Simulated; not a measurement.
# W: strong compression

How does W (bcc type) answer strong compression? Methods of the runs shown: PAW. Its runs: cell relaxed at zero pressure (PAW); volume scaled by 1 (PAW); volume scaled by 0.9 (PAW); volume scaled by 0.8 (PAW); volume scaled by 0.7 (PAW); volume scaled by 0.6 (PAW); volume scaled by 0.5 (PAW); volume scaled by 0.4 (PAW and PAW (core large)).

Method: DFT LDA, with the methods named in each step.

**What is known from experiment.**

α-Tungsten is a body-centred cubic metal (Im-3m) whose partly filled 5d band binds it strongly, making it stiff and slow to expand on heating.

Synchrotron diffraction with Rietveld refinement gives a = 3.16047 ± 0.00006 Å for as-printed pure tungsten and 3.16162 ± 0.00004 Å for the tungsten matrix of an as-printed alloy with 0.5 ZrC, which has the larger microstrain [1]. Both lie 0.1–0.2 % below the usual room-temperature constant, far outside the fit errors. Thermal and zero-point expansion together make the room-temperature constant roughly 0.005 Å larger than a static one, so this offset matters in a comparison.

In a 20 nm film between HfO₂ layers on sapphire, the (110) spacing was 0.2252 nm at 1520 °C and 0.2239 nm after cooling to room temperature, with almost all the stress released [6]. Before that relaxation, the same kind of film expanded by 4 × 10⁻⁶ K⁻¹ up to 200 °C, which the source finds in good agreement with bulk tungsten [6]. Substrate curvature gives a mean of 5.1 × 10⁻⁶ K⁻¹ for a nanocrystalline film on silicon, in a study that finds expansion to depend on nanostructure [7]. The two coefficients also differ in direction, out of plane for the first and in plane for the second, and in temperature range.

Surface Brillouin spectroscopy on bulk polycrystalline tungsten, analysed as isotropic, gives E = 387 ± 17 GPa, G = 152.5 ± 4.5 GPa, K = 307 ± 16 GPa and a Poisson ratio of 0.288 ± 0.001, with K bounded above by the literature value [3]. An earlier static compression to 200 GPa, quoted in [2], also gives 307 GPa, with a pressure derivative of 4.53. Because of the bound, the match in K is weak confirmation. A sputtered layer squeezed between diamond micro-anvils reached a = 2.6659 ± 0.0015 Å, from which two equations of state give 423–516 GPa [2]. That point therefore cannot test an equation of state independently.

Hard X-ray photoemission at 5.93 keV on an argon-sputtered polycrystalline foil places the core levels, each to ± 0.05 eV, at 31.3 and 33.5 eV (4f₇/₂, 4f₅/₂), 36.9 and 47.6 eV (5p₃/₂, 5p₁/₂), 75.2 eV (5s), 243.4 and 255.9 eV (4d₅/₂, 4d₃/₂), 1806.3 and 1868.4 eV (3d₅/₂, 3d₃/₂), 2277.5 and 2571.3 eV (3p₃/₂, 3p₁/₂) and 2817.3 eV (3s) [4]. Soft X-ray positions differ by up to 0.3 eV, and the 3p and 3s lines are more than 10 eV wide [4]. An earlier Au Mα measurement, quoted in [4], put 3d₅/₂ at 1807.6 eV. These energies include relaxation around the core hole; semi-local Kohn–Sham eigenvalues lie shallower.

With the metal's L₃ edge set at 10206 eV, the 2p₃/₂ → 5d resonance of a metal disc peaks at 10208 eV, and an emission feature near −35 eV relative to the Fermi energy is assigned to the 4f orbitals alongside a calculated density of states [5]. The photoemission 4f energies are the sharper reference.

Sources

[1] "Alloying Effects on the Microstructure and Properties of Laser Additively Manufactured Tungsten Materials" (2023, arXiv:2311.02034)
[2] "Rapid Growth of Nanocrystalline Diamond on Single Crystal Diamond for Studies on Materials under Extreme Conditions" (2018, doi:10.1038/s41598-018-19915-9)
[3] "Amorphous, ultra-nano- and nano-crystalline tungsten-based coatings grown by Pulsed Laser Deposition: mechanical characterization by Surface Brillouin Spectroscopy" (2017, arXiv:1710.07581)
[4] "Lifetime effects and satellites in the photoelectron spectrum of tungsten metal" (2021, arXiv:2109.04761)
[5] "Comparative study of the around-Fermi electronic structure of 5d metals and metal-oxides by means of high-resolution X-ray emission and absorption spectroscopies" (2020, doi:10.1107/S1600577520003690)
[6] "Structural degradation of tungsten sandwiched in hafnia layers determined by in-situ XRD up to 1520 °C" (2021, doi:10.1038/s41598-021-82821-0)
[7] "Coefficient of thermal expansion of nanostructured tungsten based coatings assessed by thermally induced substrate curvature method" (2017, arXiv:1710.08183)

The runs below aren't set against these values.

**1. Starting point**

The structure is cubic, space group Im-3m (No. 229). The conventional cell has a = 3.135 Å, b = 3.135 Å, c = 3.135 Å, α = 90.00°, β = 90.00°, γ = 90.00°. Around W (site symmetry m-3m) lie 8 W at 2.72 Å.

Structure file:

```xyz
1
Lattice="-1.5677 1.5677 1.5677 1.5677 -1.5677 1.5677 1.5677 1.5677 -1.5677" Properties=species:S:1:pos:R:3 pbc="T T T"
W     0.0000    0.0000    0.0000
```

Whether this phase is the stable one at these pressures isn't tested.

**2. Cell relaxed at zero pressure, PAW**

input.yaml reads:

```yaml
crystal:
  lattice:
    - [-1.5676782863, 1.5676782863, 1.5676782863]
    - [1.5676782863, -1.5676782863, 1.5676782863]
    - [1.5676782863, 1.5676782863, -1.5676782863]
  atoms:
    - { symbol: W, position: [0.0, 0.0, 0.0] }
kpoints:
  mp_grid: { grid: [19, 19, 19] }
scf:
  occupations: { method: fermi_dirac, width: 0.08 }
hamiltonian:
  xc: lda
  pseudopotentials: { kind: paw }
output:
  forces: true
  stress: true
  write_density: true
  write_potential: true
  elf: true
  volumetric_format: npy
relax:
  f_tol: 0.005
  max_steps: 40
  cell: {}
```

The run is started by

```sh
$ dft run input.yaml --threads 1 --pin off --max-ram 2048MiB --backend cpu --events-out ev --progress --plain --runs-dir out
```

The log of the run:

```text
Engine: dft
Pseudopotentials: kind: paw
Pseudopotential: W, paw, valence charge 14, recommended cutoff 420 eV (normal)
Functional definition: SPW92
  exchange = slater_x
  correlation = pw_c
Crystal: 1 atoms, lattice volume = 15.411 Å³
Basis set: ecut = 420 eV, 321 PW (Γ)
Bands: 11, of which v1, the nominal top of the filled ones, is band 7 counted from 1 (6 counted from 0)
Symmetry: 48 space group operations
Space group: Im-3m (ITA 229), of the structure as read, at distance tolerance 2.5e-5 Å
k-points: 220 of 6859
Non-local potential: W, projectors of the file, l = 0: 3, l = 1: 2, l = 2: 2, l = 3: 1
PAW form: soft (Blöchl's): semilocal exchange-correlation on the pseudo side does not see the compensation charge
PAW frozen core: W, regenerated for the run's functional, and the local potential with it (the file was generated under x = pbe(κ = 0.804, μ = 0.2195149727645171), c = pbe(β = 0.06672455060314922))
PAW one-centre angular grid: W, 590 points (default); XC on 64 Gauss nodes
Initial density: superposition of atomic densities (neutral atoms: chi_scale 0, normalization atom), corrected by the library's trained network
Initial wavefunctions: pseudopotential atomic-orbital guess
Functional: x = slater, c = lda
SCF iter   1: F=—  HF=-10129.854374 eV  |F-HF|=—  |Δ(HF+E_count)|=         —  Δρ=4.99e-3  dr2=2.66e-3  ethr=1.77e-3  ⟨swp⟩=5.0  Hψ=12720  notcnv=0
preconditioner: auto → none  [metal: Δε(μ)=0.044 eV  Ē_g=9.283 eV  σ=0.080 eV  W_gap=0.14  n_scr=0 (ndim 8)  ℏωp=23.2 eV  f_vac=0.000  D(μ)=0.36/eV (n_scr^D=0)]
SCF iter   2: F=—  HF=-10129.853232 eV  |F-HF|=—  |Δ(HF+E_count)|=   1.14e-3  Δρ=2.13e-3  dr2=2.61e-4  ethr=1.90e-5  ⟨swp⟩=1.8  Hψ=4593  notcnv=0
SCF iter   3: F=—  HF=-10129.853237 eV  |F-HF|=—  |Δ(HF+E_count)|=   5.08e-6  Δρ=5.45e-4  dr2=1.11e-5  ethr=1.87e-6  ⟨swp⟩=2.1  Hψ=2896  notcnv=0
SCF iter   4: F=—  HF=-10129.853238 eV  |F-HF|=—  |Δ(HF+E_count)|=   1.27e-6  Δρ=4.16e-5  dr2=2.06e-7  ethr=7.92e-8  ⟨swp⟩=2.1  Hψ=3484  notcnv=0
iter 5 did not close the SCF: its close was put off for the readings that it lacked (scf_convergence_deferred on its scf_iter line)
SCF iter   5: F=-10129.853238 eV  HF=-10129.853238 eV  |F-HF|=1.24e-9  |Δ(HF+E_count)|=   1.00e-7  Δρ=3.85e-6  dr2=1.55e-9  ethr=1.47e-9  ⟨swp⟩=2.0  Hψ=3705  notcnv=0
SCF iter   6: F=-10129.853238 eV  HF=-10129.853238 eV  |F-HF|=7.28e-12  |Δ(HF+E_count)|=  6.58e-10  Δρ=1.93e-7  dr2=2.68e-12  ethr=1.11e-11  ⟨swp⟩=4.8  Hψ=11882  notcnv=0
SCF 1 converged in 6 iterations: F = -10129.853238 eV  dr2 = 2.68e-12
relax step   1: F+E_penalty+E_count = -10129.85323817 eV  Δ(F+E_penalty+E_count) = +0.000e0 eV  max|allowed force component| = 0.000e0 eV/Å  Δτ_max = 0.0000 Å  P = -0.169 GPa  Ω = 15.411 Å³  (6 SCF iters, accepted)
Crystal: 1 atoms, lattice volume = 15.384 Å³
Initial density: handed on by an earlier stage of this run
Initial wavefunctions: those handed on with the density
iter 1 solved again at ethr=3.74e-9 eV; its pass at ethr=3.10e-3 eV (dr2=5.24e-7 eV) is discarded
SCF iter   1: F=—  HF=-10129.853223 eV  |F-HF|=—  |Δ(HF+E_count)|=         —  Δρ=5.98e-5  dr2=1.45e-7  ethr=3.74e-9  ⟨swp⟩=2.3  Hψ=16305  notcnv=0
preconditioner: auto → none  [metal: Δε(μ)=0.044 eV  Ē_g=9.313 eV  σ=0.080 eV  W_gap=0.14  n_scr=0 (ndim 8)  ℏωp=23.2 eV  f_vac=0.000  D(μ)=0.36/eV (n_scr^D=0)]
SCF iter   2: F=-10129.853223 eV  HF=-10129.853223 eV  |F-HF|=2.99e-8  |Δ(HF+E_count)|=   5.86e-8  Δρ=2.84e-5  dr2=2.62e-8  ethr=5.09e-10  ⟨swp⟩=5.9  Hψ=13325  notcnv=0
SCF 2 converged in 2 iterations: F = -10129.853223 eV  dr2 = 2.62e-8
relax step   2: F+E_penalty+E_count = -10129.85322336 eV  Δ(F+E_penalty+E_count) = +1.481e-5 eV  max|allowed force component| = 0.000e0 eV/Å  Δτ_max = 0.0000 Å  P = +0.427 GPa  Ω = 15.384 Å³  energy of the carried Pulay correction = +6.999e-6 eV  (2 SCF iters, dr2 threshold 7.12e-8 eV, rejected (line search))
Crystal: 1 atoms, lattice volume = 15.403 Å³
iter 1 solved again at ethr=1.46e-9 eV; its pass at ethr=3.10e-3 eV (dr2=2.04e-7 eV) is discarded
SCF iter   1: F=—  HF=-10129.853244 eV  |F-HF|=—  |Δ(HF+E_count)|=         —  Δρ=1.66e-5  dr2=2.10e-8  ethr=1.46e-9  ⟨swp⟩=2.3  Hψ=16406  notcnv=0
preconditioner: auto → none  [metal: Δε(μ)=0.045 eV  Ē_g=9.301 eV  σ=0.080 eV  W_gap=0.14  n_scr=0 (ndim 8)  ℏωp=23.2 eV  f_vac=0.000  D(μ)=0.36/eV (n_scr^D=0)]
SCF iter   2: F=—  HF=-10129.853244 eV  |F-HF|=—  |Δ(HF+E_count)|=   6.33e-9  Δρ=6.17e-6  dr2=1.40e-9  ethr=1.50e-10  ⟨swp⟩=2.0  Hψ=3866  notcnv=0
SCF iter   3: F=—  HF=-10129.853244 eV  |F-HF|=—  |Δ(HF+E_count)|=  9.62e-10  Δρ=1.66e-6  dr2=8.73e-11  ethr=1.00e-11  ⟨swp⟩=2.4  Hψ=3138  notcnv=0
SCF iter   4: F=-10129.853244 eV  HF=-10129.853244 eV  |F-HF|=3.64e-12  |Δ(HF+E_count)|=  1.09e-10  Δρ=7.93e-8  dr2=2.52e-13  ethr=1.00e-12  ⟨swp⟩=5.2  Hψ=8715  notcnv=0
SCF 3 converged in 4 iterations: F = -10129.853244 eV  dr2 = 2.52e-13
relax step   3: F+E_penalty+E_count = -10129.85324424 eV  Δ(F+E_penalty+E_count) = -6.072e-6 eV  max|allowed force component| = 0.000e0 eV/Å  Δτ_max = 0.0000 Å  P = -0.000 GPa  Ω = 15.403 Å³  energy of the carried Pulay correction = +1.986e-6 eV  (4 SCF iters, accepted)
Initial wavefunctions: pseudopotential atomic-orbital guess (no wavefunctions were taken with the density)
iter 1 solved again at ethr=5.88e-8 eV; its pass at ethr=3.10e-3 eV (dr2=8.23e-6 eV) is discarded
SCF iter   1: F=—  HF=-10129.853243 eV  |F-HF|=—  |Δ(HF+E_count)|=         —  Δρ=7.65e-7  dr2=2.15e-11  ethr=5.88e-8  ⟨swp⟩=3.0  Hψ=19525  notcnv=0
eigensolver tolerance schedule: the retry pair's looser diagonalisation over-reported the residual by 383582.73 of it (diagonalisation noise at an unbounded share of the residual, at the tolerance the schedule requests for it); recorded, not acted on — ethr = c·dr2/N_el stays at c = 1.0e-1
SCF iter   2: F=—  HF=-10129.853243 eV  |F-HF|=—  |Δ(HF+E_count)|=   7.66e-7  Δρ=2.25e-7  dr2=3.29e-12  ethr=1.00e-12  ⟨swp⟩=5.6  Hψ=15042  notcnv=0
SCF iter   3: F=-10129.853243 eV  HF=-10129.853243 eV  |F-HF|=3.64e-12  |Δ(HF+E_count)|=  1.82e-12  Δρ=1.31e-7  dr2=6.66e-13  ethr=1.00e-12  ⟨swp⟩=3.9  Hψ=9031  notcnv=0
SCF 4 converged in 3 iterations: F = -10129.853243 eV  dr2 = 6.66e-13
relax step   4: F+E_penalty+E_count = -10129.85324349 eV  Δ(F+E_penalty+E_count) = +7.477e-7 eV  max|allowed force component| = 0.000e0 eV/Å  Δτ_max = 0.0000 Å  P = -0.000 GPa  Ω = 15.403 Å³  stress off target by 4.95e-4 GPa  SCF on the basis re-selected at this cell (its energy is not comparable with the rows above)  (3 SCF iters)
basis re-selected at this cell: Δ(F+E_penalty+E_count) = +7.477e-7 eV, ΔP = -0.000 GPa vs the last step (what re-selecting the basis moved, of the pressure what is left beyond the Pulay correction that the steps carried, after the strain that the cell walked since its last selection, with what the two solves' SCF thresholds leave and, on support functions, any second-order correction that the steps lacked; it is no measure of the basis error at this ecutwfc). This SCF's stress stands 4.95e-4 GPa from its target on what of the cell is left free (relax.cell.stress_tol is 5.00e-2 GPa) and its largest allowed force component is 0.00e0 eV/Å (relax.f_tol is 5.00e-3 eV/Å): within both
SCF converged after 3 iterations
Free energy (F): -10129.853243 eV
Harris-Foulkes:  -10129.853243 eV  (|F-HF|=3.64e-12)
Internal energy: -10129.845051 eV  (E = F + TS)
E sigma→0 (E₀):  -10129.849147 eV
Entropy (-TS):   -0.008192 eV (-8.192 meV/atom)
Fermi energy:    22.990596 eV
--- Per-component energies (eV) ---
  E_band       = -76.064225
  E_kinetic    = 452.083848
  E_local      = -585.413272  (includes V_loc(G=0)·N_el)
  E_nonlocal   = 6.382182
  E_hartree    = 210.446350
  E_xc         = -265.665110
  E_vxc        = -239.735201  (∫ρ·V_xc dr)
  E_paw        = -8309.737244  (= ΣΔE_a)
  E_vpaw       = -130.274400  (= ΣTr[D̂ρ^β])
  E_aug_tail   = -0.000070  (compensation charges beyond the density's cutoff)
  E_ewald      = -1638.224888
  E_core_change = 0.283153  (= ΣΔE_core)
  E_smearing   = -0.008192  (= −TS)
  E_closure    = -0.000000  (closes the sum)
  Σ components = -10129.853243   (vs F -10129.853243, Δ=0.00e0)
--- Forces (eV/Å), atoms counted from 1 ---
  atom   1  W      0.00000000    -0.00000000    -0.00000000
  max |Σ_I F_I| component: 9.45e-32 eV/Å
--- Stress (GPa, compression-positive) ---
       -0.000495       0.000000       0.000000
       -0.000000      -0.000495       0.000000
       -0.000000       0.000000      -0.000495
  P = ⅓ Tr σ = -0.0005 GPa (-0.005 kbar)
--- Band table (eV; the first three rows and the last of 220) ---
  k-point 0: bands = ["-51.0600", "-14.5946", "-14.5946", "-14.5946", "13.2593", "21.6927", "21.6927", "21.6927", "25.2531", "25.2531", "37.6803"]
  k-point 1: bands = ["-51.0558", "-14.6367", "-14.6076", "-14.5949", "13.3994", "21.6077", "21.6755", "21.8282", "25.1140", "25.2543", "37.8006"]
  k-point 2: bands = ["-51.0439", "-14.7570", "-14.6450", "-14.5956", "13.8050", "21.3712", "21.6009", "22.2307", "24.8068", "25.2642", "38.1120"]
  k-point 219: bands = ["-50.7935", "-15.5880", "-15.5807", "-15.5807", "16.9657", "16.9882", "28.0037", "28.0037", "28.2818", "31.3181", "31.9883"]
--- Relaxed structure (3 steps of the walk, 2 accepted, 1 SCFs on fresh bases) ---
  F+E_penalty+E_count = -10129.85324349 eV   max|allowed force component| = 0.000e0 eV/Å   (the final SCF, on the basis selected at the relaxed cell)
  cell:  # Å, volume = 15.4033 Å³
    - [-1.567416000619846, 1.567416000619846, 1.567416000619846]
    - [1.567416000619846, -1.567416000619846, 1.567416000619846]
    - [1.567416000619846, 1.567416000619846, -1.567416000619846]
  atoms:
    - { symbol: W, position: [0.0, 0.0, 0.0] }
```

Wall time 8 s (1 thread of Arm Neoverse V1, shared host); peak memory 0.32 GiB.

Step by step:

| step | energy from step 1 (eV/cell) | largest force component (eV/Å) | pressure (GPa) | volume (Å³) |
| --- | --- | --- | --- | --- |
| 1 | 0.0000 | 0.0000 | -0.17 | 15.41 |
| 2x | 0.0000 | 0.0000 | 0.43 | 15.38 |
| 3 | 0.0000 | 0.0000 | 0.00 | 15.40 |
| 4 | 0.0000 | 0.0000 | 0.00 | 15.40 |

Step 1 is the start. Step 4 repeats the geometry before on a plane-wave basis chosen anew for that cell, so the energy can jump there without any move; the table keeps such jumps. 1 step was tried and not accepted (2; marked x where the table lists them).

| input's cell | before | after | change |
| --- | --- | --- | --- |
| a (Å) | 2.715 | 2.715 | -0.0 % |
| b (Å) | 2.715 | 2.715 | -0.0 % |
| c (Å) | 2.715 | 2.715 | -0.0 % |
| volume (Å³/atom) | 15.41 | 15.40 | -0.1 % |

Result: pressure 0.00 GPa; no gap.

**3. Volume scaled by 1, PAW**

input.yaml reads:

```yaml
crystal:
  lattice:
    - [-1.5674160006, 1.5674160006, 1.5674160006]
    - [1.5674160006, -1.5674160006, 1.5674160006]
    - [1.5674160006, 1.5674160006, -1.5674160006]
  atoms:
    - { symbol: W, position: [0.0, 0.0, 0.0] }
kpoints:
  mp_grid: { grid: [19, 19, 19] }
  band_path:
    path:
      - [0.0, 0.0, 0.0]
      - [0.5, -0.5, 0.5]
      - [0.0, 0.0, 0.5]
      - [0.0, 0.0, 0.0]
      - [0.25, 0.25, 0.25]
      - [0.5, -0.5, 0.5]
      - [0.25, 0.25, 0.25]
      - [0.0, 0.0, 0.5]
    npoints: 8
scf:
  occupations: { method: fermi_dirac, width: 0.08 }
hamiltonian:
  xc: lda
  pseudopotentials: { kind: paw }
output:
  forces: true
  stress: true
  eigenvalues: true
  populations: true
  dos: { projected: true, de: 0.2, e_range: [-14, 8] }
```

The run is started by

```sh
$ dft run input.yaml --threads 1 --pin off --max-ram 2048MiB --backend cpu --events-out ev --progress --plain --runs-dir out
```

The log of the run:

```text
[... 6 set-up lines as earlier in the session ...]
Crystal: 1 atoms, lattice volume = 15.403 Å³
Basis set: ecut = 420 eV, 321 PW (Γ)
Bands: 11, of which v1, the nominal top of the filled ones, is band 7 counted from 1 (6 counted from 0)
[... 2 set-up lines as earlier in the session ...]
k-points: 220 of 6859
[... 7 set-up lines as earlier in the session ...]
SCF iter   1: F=—  HF=-10129.854379 eV  |F-HF|=—  |Δ(HF+E_count)|=         —  Δρ=4.99e-3  dr2=2.65e-3  ethr=1.77e-3  ⟨swp⟩=5.0  Hψ=12721  notcnv=0
preconditioner: auto → none  [metal: Δε(μ)=0.044 eV  Ē_g=9.287 eV  σ=0.080 eV  W_gap=0.14  n_scr=0 (ndim 8)  ℏωp=23.2 eV  f_vac=0.000  D(μ)=0.36/eV (n_scr^D=0)]
SCF iter   2: F=—  HF=-10129.853235 eV  |F-HF|=—  |Δ(HF+E_count)|=   1.14e-3  Δρ=2.13e-3  dr2=2.61e-4  ethr=1.90e-5  ⟨swp⟩=1.8  Hψ=4592  notcnv=0
SCF iter   3: F=—  HF=-10129.853240 eV  |F-HF|=—  |Δ(HF+E_count)|=   5.19e-6  Δρ=5.45e-4  dr2=1.11e-5  ethr=1.86e-6  ⟨swp⟩=2.1  Hψ=2903  notcnv=0
SCF iter   4: F=—  HF=-10129.853244 eV  |F-HF|=—  |Δ(HF+E_count)|=   3.19e-6  Δρ=4.11e-5  dr2=2.00e-7  ethr=7.93e-8  ⟨swp⟩=2.1  Hψ=3460  notcnv=0
iter 5 did not close the SCF: its close was put off for the readings that it lacked (scf_convergence_deferred on its scf_iter line)
SCF iter   5: F=-10129.853243 eV  HF=-10129.853243 eV  |F-HF|=1.20e-9  |Δ(HF+E_count)|=   9.76e-8  Δρ=3.79e-6  dr2=1.50e-9  ethr=1.43e-9  ⟨swp⟩=2.0  Hψ=3695  notcnv=0
SCF iter   6: F=-10129.853243 eV  HF=-10129.853243 eV  |F-HF|=0.00e0  |Δ(HF+E_count)|=  6.24e-10  Δρ=1.92e-7  dr2=2.62e-12  ethr=1.07e-11  ⟨swp⟩=1.8  Hψ=7221  notcnv=0
SCF 1 converged in 6 iterations: F = -10129.853243 eV  dr2 = 2.62e-12
NSCF: frozen V_eff on 57 k-points
SCF converged after 6 iterations
Free energy (F): -10129.853243 eV
Harris-Foulkes:  -10129.853243 eV  (|F-HF|=0.00e0)
Internal energy: -10129.845051 eV  (E = F + TS)
E sigma→0 (E₀):  -10129.849147 eV
Entropy (-TS):   -0.008192 eV (-8.192 meV/atom)
Fermi energy:    22.990597 eV
--- Per-component energies (eV) ---
  E_band       = -76.064194
  E_kinetic    = 452.083829
  E_local      = -585.413230  (includes V_loc(G=0)·N_el)
  E_nonlocal   = 6.382174
  E_hartree    = 210.446326
  E_xc         = -265.665107
  E_vxc        = -239.735198  (∫ρ·V_xc dr)
  E_paw        = -8309.737238  (= ΣΔE_a)
  E_vpaw       = -130.274393  (= ΣTr[D̂ρ^β])
  E_aug_tail   = -0.000070  (compensation charges beyond the density's cutoff)
  E_ewald      = -1638.224889
  E_core_change = 0.283153  (= ΣΔE_core)
  E_smearing   = -0.008192  (= −TS)
  E_closure    = 0.000000  (closes the sum)
  Σ components = -10129.853243   (vs F -10129.853243, Δ=0.00e0)
--- Forces (eV/Å), atoms counted from 1 ---
  atom   1  W      0.00000000     0.00000000    -0.00000000
  max |Σ_I F_I| component: 4.11e-32 eV/Å
--- Stress (GPa, compression-positive) ---
       -0.000486      -0.000000       0.000000
        0.000000      -0.000486      -0.000000
       -0.000000       0.000000      -0.000486
  P = ⅓ Tr σ = -0.0005 GPa (-0.005 kbar)
--- Band table (eV; the first three rows and the last of 220) ---
  k-point 0: bands = ["-51.0600", "-14.5946", "-14.5946", "-14.5946", "13.2593", "21.6927", "21.6927", "21.6927", "25.2531", "25.2531", "37.6803"]
  k-point 1: bands = ["-51.0558", "-14.6367", "-14.6076", "-14.5949", "13.3994", "21.6077", "21.6755", "21.8282", "25.1140", "25.2543", "37.8006"]
  k-point 2: bands = ["-51.0439", "-14.7570", "-14.6450", "-14.5956", "13.8050", "21.3712", "21.6009", "22.2307", "24.8068", "25.2642", "38.1120"]
  k-point 219: bands = ["-50.7935", "-15.5880", "-15.5807", "-15.5807", "16.9657", "16.9882", "28.0037", "28.0037", "28.2818", "31.3181", "31.9883"]
--- Löwdin populations: 1 site ---
  site symbol       q [e]
     0      W     13.8730
  spilling = 0.009072 (of n_electrons = 14.000000)
```

It took 3 s on 1 thread of Arm Neoverse V1, shared host; peak memory 0.29 GiB.

In short: pressure 0.00 GPa; no gap.

Levels at the path's labelled points, in eV from the Fermi level:

| point | band 4 | band 5 | band 6 | band 7 | band 8 | band 9 | band 10 |
| --- | --- | --- | --- | --- | --- | --- | --- |
| Γ | -37.59 | -9.73 | -1.30 | -1.30 | -1.30 | 2.26 | 2.26 |
| H | -38.58 | -6.06 | -6.06 | 5.36 | 5.36 | 5.36 | 8.57 |
| N | -37.59 | -6.44 | -3.71 | 0.93 | 2.18 | 3.19 | 6.41 |
| Γ | -37.59 | -9.73 | -1.30 | -1.30 | -1.30 | 2.26 | 2.26 |
| P | -38.31 | -2.98 | -2.98 | -2.98 | 3.36 | 3.36 | 6.85 |
| H | -38.58 | -6.06 | -6.06 | 5.36 | 5.36 | 5.36 | 8.57 |
| P | -38.31 | -2.98 | -2.98 | -2.98 | 3.36 | 3.36 | 6.85 |
| N | -37.59 | -6.44 | -3.71 | 0.93 | 2.18 | 3.19 | 6.41 |

States per cell in windows of 1 eV (zero at the Fermi level; grid of 0.20 eV, so sharp peaks spill over the borders):

| from | to | total | W 5d | W 6s |
| --- | --- | --- | --- | --- |
| -10 | -9 | 0.02 | 0.00 | 0.01 |
| -9 | -8 | 0.06 | 0.00 | 0.06 |
| -8 | -7 | 0.11 | 0.01 | 0.09 |
| -7 | -6 | 0.32 | 0.14 | 0.16 |
| -6 | -5 | 0.78 | 0.57 | 0.18 |
| -5 | -4 | 0.85 | 0.74 | 0.09 |
| -4 | -3 | 1.15 | 1.11 | 0.01 |
| -3 | -2 | 1.11 | 1.02 | 0.05 |
| -2 | -1 | 1.16 | 0.99 | 0.10 |
| -1 | 0 | 0.38 | 0.30 | 0.03 |
| 0 | 1 | 0.60 | 0.55 | 0.02 |
| 1 | 2 | 0.93 | 0.89 | 0.02 |
| 2 | 3 | 1.11 | 1.08 | 0.02 |
| 3 | 4 | 1.48 | 1.33 | 0.10 |
| 4 | 5 | 0.51 | 0.38 | 0.09 |

(Part 1 of 3 ends here.)
